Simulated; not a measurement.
**C₃H₉ISn: a spread of methods and bases**

How do the results and run time of C₃H₉ISn respond when the settings are drawn wide?

Program: an electronic-structure code, Gaussian basis. Level of theory: the settings change from run to run. These are calculated values, not measurements.

1 further run of the same task is left out (for a known fault of the program).

**1. The molecule**

An earlier PBE0-D4 in a triple-zeta def2 set relaxation fixed the geometry. Sn, I take a core potential in def2 sets; no spin-orbit term is included.

SMILES `[CH3][Sn]([CH3])([CH3])[I]`, 14 atoms, charge 0, spin multiplicity 1.

Atoms are counted from 1 here; the program's logs count them from 0.

Bond lengths: C1–Sn2 2.136 Å, C1–H6 1.091 Å, C1–H7 1.090 Å, C1–H8 1.090 Å, Sn2–C3 2.136 Å, Sn2–C4 2.136 Å, Sn2–I5 2.712 Å, C3–H9 1.090 Å, C3–H10 1.091 Å, C3–H11 1.090 Å, C4–H12 1.091 Å, C4–H13 1.090 Å, C4–H14 1.090 Å. Angles: Sn2–C1–H6 110.0°, Sn2–C1–H7 109.6°, Sn2–C1–H8 109.6°, H6–C1–H7 109.3°, H6–C1–H8 109.3°, H7–C1–H8 109.1°, C1–Sn2–C3 112.8°, C1–Sn2–C4 112.8°, C1–Sn2–I5 105.9°, C3–Sn2–C4 112.8°, C3–Sn2–I5 105.9°, C4–Sn2–I5 105.9°, Sn2–C3–H9 109.6°, Sn2–C3–H10 109.9°, Sn2–C3–H11 109.6°, H9–C3–H10 109.3°, H9–C3–H11 109.1°, H10–C3–H11 109.3° and more.

Coordinates:

```xyz
14

C    -1.6604    1.2002    0.2621
Sn    0.1864    0.2370   -0.2133
C     1.4144   -0.0910    1.5040
C    -0.0791   -1.5266   -1.3895
I     1.5509    1.9785   -1.7818
H    -2.2658    0.5517    0.8981
H    -1.4616    2.1343    0.7868
H    -2.2072    1.4161   -0.6554
H     1.5870    0.8550    2.0166
H     0.9221   -0.7860    2.1866
H     2.3722   -0.5087    1.1947
H    -0.6168   -2.2814   -0.8129
H     0.8937   -1.9221   -1.6806
H    -0.6489   -1.2860   -2.2866
```

**2. PBE0-DH/x2c-TZVPPall**

Options: multiplicity 3, high accuracy.

in.yaml reads:

```yaml
crystal:
  periodic: [false, false, false]
  atoms:
    - {symbol: C, position_ang: [-1.660402, 1.200153, 0.262128]}
    - {symbol: Sn, position_ang: [0.186448, 0.237016, -0.213259]}
    - {symbol: C, position_ang: [1.414447, -0.091035, 1.503999]}
    - {symbol: C, position_ang: [-0.079072, -1.526623, -1.389509]}
    - {symbol: I, position_ang: [1.550942, 1.978492, -1.781751]}
    - {symbol: H, position_ang: [-2.265753, 0.551695, 0.898050]}
    - {symbol: H, position_ang: [-1.461603, 2.134300, 0.786778]}
    - {symbol: H, position_ang: [-2.207219, 1.416081, -0.655358]}
    - {symbol: H, position_ang: [1.586970, 0.854953, 2.016587]}
    - {symbol: H, position_ang: [0.922085, -0.785984, 2.186627]}
    - {symbol: H, position_ang: [2.372226, -0.508666, 1.194725]}
    - {symbol: H, position_ang: [-0.616847, -2.281398, -0.812918]}
    - {symbol: H, position_ang: [0.893683, -1.922124, -1.680592]}
    - {symbol: H, position_ang: [-0.648906, -1.285959, -2.286608]}
basis:
  gaussian: {orbitals: x2c-TZVPPall}
magnetization: {spin_polarized: true, initial_magnetization: 2}
hamiltonian: {xc: {name: PBE0-DH}}
accuracy: high
```

Command:

```bash
> dft run in.yaml --threads 2 --pin off --events-out ev --progress --plain --max-ram 32768MiB --backend cuda --devices 0, --max-vram 18GiB
```

Standard output:

```text
Functional definition: PBE0-DH
  name "PBE0-DH"
  cite "Brémond & Adamo, J. Chem. Phys. 135, 024106 (2011) doi:10.1063/1.3604569"
  cite "Perdew, Burke & Ernzerhof, Phys. Rev. Lett. 77, 3865 (1996) doi:10.1103/PhysRevLett.77.3865"
  parameter a = 1/2
  parameter c = 1/8
  exchange = (1 - a)*pbe_x + a*exact_x
  correlation = (1 - c)*pbe_c + c*(mp2_os + mp2_ss)
6084 factors; integrals over basis functions are off by at most 1.2e-7 eV
mean field evaluation 1: about -364910.1376 eV, gradient 5.1e1 eV
mean field evaluation 2: about -364910.2568 eV, gradient 5.1e1 eV
mean field evaluation 4: about -364922.8816 eV, gradient 1.3e1 eV
mean field evaluation 8: about -364923.9983 eV, gradient 7.8e-1 eV
mean field evaluation 16: about -364924.0307 eV, gradient 1.1e-2 eV
mean field evaluation 32: about -364924.0308 eV, gradient 1.5e-4 eV
mean field evaluation 64: about -364924.0308 eV, gradient 1.7e-5 eV
mean field evaluation 96: about -364924.0294 eV, gradient 8.9e-2 eV
mean field evaluation 128: about -364914.5702 eV, gradient 4.1e1 eV
mean field evaluation 160: about -364920.4169 eV, gradient 5.8e0 eV
mean field evaluation 192: about -364924.0252 eV, gradient 9.2e-1 eV
mean field -364924.03078308 eV, -13410.7107768859 hartree, gradient 2.3e-8 eV, S^2 2.007094; 6 other end points of the search recorded, 0 dependent functions left out
39 core orbitals not correlated: weight in the atoms' cores, before any rotation towards them, 1.000 or more for the frozen orbitals, at most 0.000 for the correlated occupied ones
reference -364924.03078536 eV, -13410.7107769699 hartree; 27, 25 occupied and 273, 275 virtual orbitals, 6084 factors
second order -45.37399565 eV of doubles, -0.00000000 eV of singles
Total energy: -364929.70253482 eV, -13410.9192099180 hartree
Relativity: scalar
```

Wall time 2.5 min (1 × H100 (card shared with other runs) with 2 threads of AMD EPYC 7R13, shared host); peak host memory 3.5 GiB.

⟨S²⟩ 2.007.

**3. wB97M-V/def2-SVP**

in.yaml: that of step 2 with these lines changed.

```diff
@@ -18,5 +18,4 @@
 basis:
-  gaussian: {orbitals: x2c-TZVPPall}
-magnetization: {spin_polarized: true, initial_magnetization: 2}
-hamiltonian: {xc: {name: PBE0-DH}}
-accuracy: high
+  gaussian: {orbitals: def2-SVP}
+hamiltonian: {xc: {name: wB97M-V}}
+output: {forces: true}
```

Command:

```bash
> dft run in.yaml --threads 2 --pin off --events-out ev --progress --plain --max-ram 32768MiB --backend cpu
```

Standard output, shortened:

```text
Functional definition: wB97M-V
  name "wB97M-V"
  cite "Mardirossian & Head-Gordon, J. Chem. Phys. 144, 214110 (2016) doi:10.1063/1.4952647"
  cite "Becke, J. Chem. Phys. 107, 8554 (1997) doi:10.1063/1.475007"
  cite "Vydrov & Van Voorhis, J. Chem. Phys. 133, 244103 (2010) doi:10.1063/1.3521275"
  # Of w^i u^j: cxij and so on, Table III.
[...]
  gx(w, u) = 1 - cx + cx01*u + cx10*w
  gss(w, u) = css00 + css04*u^4 + css10*w + css20*w^2 + css43*w^4*u^3
  gos(w, u) = cos00 + cos10*w + (cos20 + cos21*u)*w^2 + (cos60 + cos61*u)*w^6
[...]
      + integral(e_c_pw_mod_opposite_spin*gos(b97_w_opposite, b97_u_opposite)) + vv10(b, c)
1588 factors; integrals over basis functions are off by at most 1.1e-3 eV
416 factors; integrals over basis functions are off by at most 6.9e-6 eV
[...]
Atom 4 at     1.550942     1.978492    -1.781751 Å, force     0.004392     0.005490    -0.005054 eV/Å
Atom 5 at    -2.265753     0.551695     0.898050 Å, force    -0.169321    -0.145700     0.160087 eV/Å
Atom 6 at    -1.461603     2.134300     0.786778 Å, force     0.025508     0.250594     0.139165 eV/Å
Atom 7 at    -2.207219     1.416081    -0.655358 Å, force    -0.163679     0.068578    -0.226617 eV/Å
Atom 8 at     1.586970     0.854953     2.016587 Å, force     0.060961     0.236111     0.153104 eV/Å
Atom 9 at     0.922085    -0.785984     2.186627 Å, force    -0.104586    -0.172625     0.186268 eV/Å
Atom 10 at     2.372226    -0.508666     1.194725 Å, force     0.260223    -0.109789    -0.055353 eV/Å
Atom 11 at    -0.616847    -2.281398    -0.812918 Å, force    -0.133951    -0.204414     0.125660 eV/Å
Atom 12 at     0.893683    -1.922124    -1.680592 Å, force     0.243487    -0.124110    -0.090194 eV/Å
Atom 13 at    -0.648906    -1.285959    -2.286608 Å, force    -0.147506     0.037510    -0.244344 eV/Å
Dipole moment:    -0.353652    -0.451418     0.406586 e Å
```

Run time: 15 s. Hardware: 2 threads of AMD EPYC 7R13, shared host; peak memory 0.61 GiB.

Largest force 0.304 eV/Å, dipole 3.38 D.

**4. wPBEh/x2c-TZVPPall**

Set apart from the defaults: the search for lower states set to off.

in.yaml: that of step 3 with these lines changed.

```diff
@@ -18,4 +18,4 @@
 basis:
-  gaussian: {orbitals: def2-SVP}
-hamiltonian: {xc: {name: wB97M-V}}
-output: {forces: true}
+  gaussian: {orbitals: x2c-TZVPPall}
+hamiltonian: {xc: {name: wPBEh}}
+scf: {lower_state_search: off}
```

Command:

```bash
> dft run in.yaml --threads 2 --pin off --events-out ev --progress --plain --max-ram 32768MiB --backend cuda --devices 0, --max-vram 18GiB
```

Standard output, shortened:

```text
Functional definition: wPBEh
  name "wPBEh"
  cite "Heyd, Scuseria & Ernzerhof, J. Chem. Phys. 118, 8207 (2003) doi:10.1063/1.1564060"
  cite "Krukau, Vydrov, Izmaylov & Scuseria, J. Chem. Phys. 125, 224106 (2006) doi:10.1063/1.2404663"
  cite "Heyd & Scuseria, J. Chem. Phys. 120, 7274 (2004) doi:10.1063/1.1668634"
  cite "Ernzerhof & Perdew, J. Chem. Phys. 109, 3313 (1998) doi:10.1063/1.476928"
  cite "Perdew, Burke & Ernzerhof, Phys. Rev. Lett. 77, 3865 (1996) doi:10.1103/PhysRevLett.77.3865"
  parent pbe
[...]
2346 factors; their error is unknown
136 factors; integrals over basis functions are off by at most 4.1e-7 eV
[...]
mean field -364941.51197661 eV, -13411.3531988989 hartree, gradient 5.0e-6 eV, S^2 0.000000; 0 other end points of the search recorded, 0 dependent functions left out
reference -364941.51202439 eV, -13411.3532006549 hartree; 65, 65 occupied and 274, 274 virtual orbitals, 2346 factors
Total energy: -364941.51202439 eV, -13411.3532006549 hartree
Relativity: scalar
Checks for a lower state left out: stability, starts, cluster_reference, orbital_swaps, neighbouring_geometries, increment
```

It took 9.5 s on 1 × H100 (card shared with other runs) with 2 threads of AMD EPYC 7R13, shared host; peak host memory 0.89 GiB.

**5. revPBE0/def2-TZVP**

Set apart from the defaults: D3(BJ) dispersion, relativity set to none.

in.yaml: that of step 4 with these lines changed.

```diff
@@ -18,4 +18,4 @@
 basis:
-  gaussian: {orbitals: x2c-TZVPPall}
-hamiltonian: {xc: {name: wPBEh}}
-scf: {lower_state_search: off}
+  gaussian: {orbitals: def2-TZVP}
+hamiltonian: {xc: {name: revPBE0}, dispersion: d3bj, pseudopotentials: {relativity: none}}
+output: {forces: true}
```

Command:

```bash
> dft run in.yaml --threads 2 --pin off --events-out ev --progress --plain --max-ram 32768MiB --backend cpu
```

Standard output, shortened:

```text
Functional definition: revPBE0
  name "revPBE0"
  cite "Zhang & Yang, Phys. Rev. Lett. 80, 890 (1998) doi:10.1103/PhysRevLett.80.890"
  cite "Adamo & Barone, J. Chem. Phys. 110, 6158 (1999) doi:10.1063/1.478522"
  cite "Perdew, Burke & Ernzerhof, Phys. Rev. Lett. 77, 3865 (1996) doi:10.1103/PhysRevLett.77.3865"
[...]
1815 factors; their error is unknown
[...]
mean field -17194.84513964 eV, -631.8989037970 hartree, gradient 3.6e-5 eV, S^2 0.000000; 0 other end points of the search recorded, 0 dependent functions left out
[...]
reference -17194.84518484 eV, -631.8989054583 hartree; 37, 37 occupied and 210, 210 virtual orbitals, 1815 factors
Total energy: -17195.55554083 eV, -631.9250105592 hartree
Atom 0 at    -1.660402     1.200153     0.262128 Å, force    -0.048000     0.027606     0.011146 eV/Å
[...]
Atom 4 at     1.550942     1.978492    -1.781751 Å, force     0.023195     0.029611    -0.026743 eV/Å
Atom 5 at    -2.265753     0.551695     0.898050 Å, force    -0.007979    -0.011035     0.009588 eV/Å
Atom 6 at    -1.461603     2.134300     0.786778 Å, force     0.005386     0.011320     0.005507 eV/Å
Atom 7 at    -2.207219     1.416081    -0.655358 Å, force    -0.004213     0.002354    -0.012863 eV/Å
Atom 8 at     1.586970     0.854953     2.016587 Å, force     0.001196     0.013159     0.003848 eV/Å
Atom 9 at     0.922085    -0.785984     2.186627 Å, force    -0.008724    -0.010639     0.009119 eV/Å
Atom 10 at     2.372226    -0.508666     1.194725 Å, force     0.011327    -0.004147    -0.006705 eV/Å
Atom 11 at    -0.616847    -2.281398    -0.812918 Å, force    -0.008480    -0.010258     0.010004 eV/Å
Atom 12 at     0.893683    -1.922124    -1.680592 Å, force     0.013203    -0.002242    -0.002633 eV/Å
Atom 13 at    -0.648906    -1.285959    -2.286608 Å, force    -0.006196     0.005921    -0.010847 eV/Å
Dipole moment:    -0.338435    -0.431975     0.389079 e Å
```

It took 8.5 s on 2 threads of AMD EPYC 7R13, shared host; peak memory 0.89 GiB.

Largest force 0.056 eV/Å, dipole 3.23 D.

**6. BLYP/x2c-TZVPPall**

This run has D4 dispersion.

in.yaml: that of step 5 with these lines changed.

```diff
@@ -18,4 +18,4 @@
 basis:
-  gaussian: {orbitals: def2-TZVP}
-hamiltonian: {xc: {name: revPBE0}, dispersion: d3bj, pseudopotentials: {relativity: none}}
+  gaussian: {orbitals: x2c-TZVPPall}
+hamiltonian: {xc: {name: BLYP}, dispersion: d4}
 output: {forces: true}
```

Command:

```bash
> dft run in.yaml --threads 2 --pin off --events-out ev --progress --plain --max-ram 32768MiB --backend cuda --devices 0, --max-vram 18GiB
```

Standard output, shortened:

```text
Functional definition: BLYP
  name "BLYP"
  cite "Becke, Phys. Rev. A 38, 3098 (1988) doi:10.1103/PhysRevA.38.3098"
  cite "Lee, Yang & Parr, Phys. Rev. B 37, 785 (1988) doi:10.1103/PhysRevB.37.785"
[...]
2130 factors; their error is unknown
[...]
mean field -364977.35448777 eV, -13412.6703868891 hartree, gradient 5.2e-5 eV, S^2 0.000000; 0 other end points of the search recorded, 0 dependent functions left out
[...]
reference -364977.35493807 eV, -13412.6704034374 hartree; 65, 65 occupied and 274, 274 virtual orbitals, 2130 factors
Total energy: -364978.06110915 eV, -13412.6963547460 hartree
Relativity: scalar
Atom 0 at    -1.660402     1.200153     0.262128 Å, force    -0.364498     0.173125     0.102309 eV/Å
Atom 1 at     0.186448     0.237016    -0.213259 Å, force     0.030489     0.038494    -0.034528 eV/Å
[...]
Atom 4 at     1.550942     1.978492    -1.781751 Å, force     0.246370     0.314515    -0.283344 eV/Å
Atom 5 at    -2.265753     0.551695     0.898050 Å, force    -0.091657    -0.072873     0.083640 eV/Å
Atom 6 at    -1.461603     2.134300     0.786778 Å, force     0.015372     0.116443     0.065339 eV/Å
Atom 7 at    -2.207219     1.416081    -0.655358 Å, force    -0.074292     0.030360    -0.107914 eV/Å
Atom 8 at     1.586970     0.854953     2.016587 Å, force     0.026252     0.112020     0.069579 eV/Å
Atom 9 at     0.922085    -0.785984     2.186627 Å, force    -0.050978    -0.089739     0.099960 eV/Å
Atom 10 at     2.372226    -0.508666     1.194725 Å, force     0.120704    -0.051701    -0.029189 eV/Å
Atom 11 at    -0.616847    -2.281398    -0.812918 Å, force    -0.069894    -0.109408     0.061911 eV/Å
Atom 12 at     0.893683    -1.922124    -1.680592 Å, force     0.115441    -0.055716    -0.039963 eV/Å
Atom 13 at    -0.648906    -1.285959    -2.286608 Å, force    -0.069587     0.020660    -0.113363 eV/Å
Dipole moment:    -0.304835    -0.389080     0.350427 e Å
```

Run time: 9.5 s. Hardware: 1 × H100 (card shared with other runs) with 2 threads of AMD EPYC 7R13, shared host; peak host memory 0.89 GiB.

Largest force 0.490 eV/Å, dipole 2.91 D.

[end of part 1 of 2]
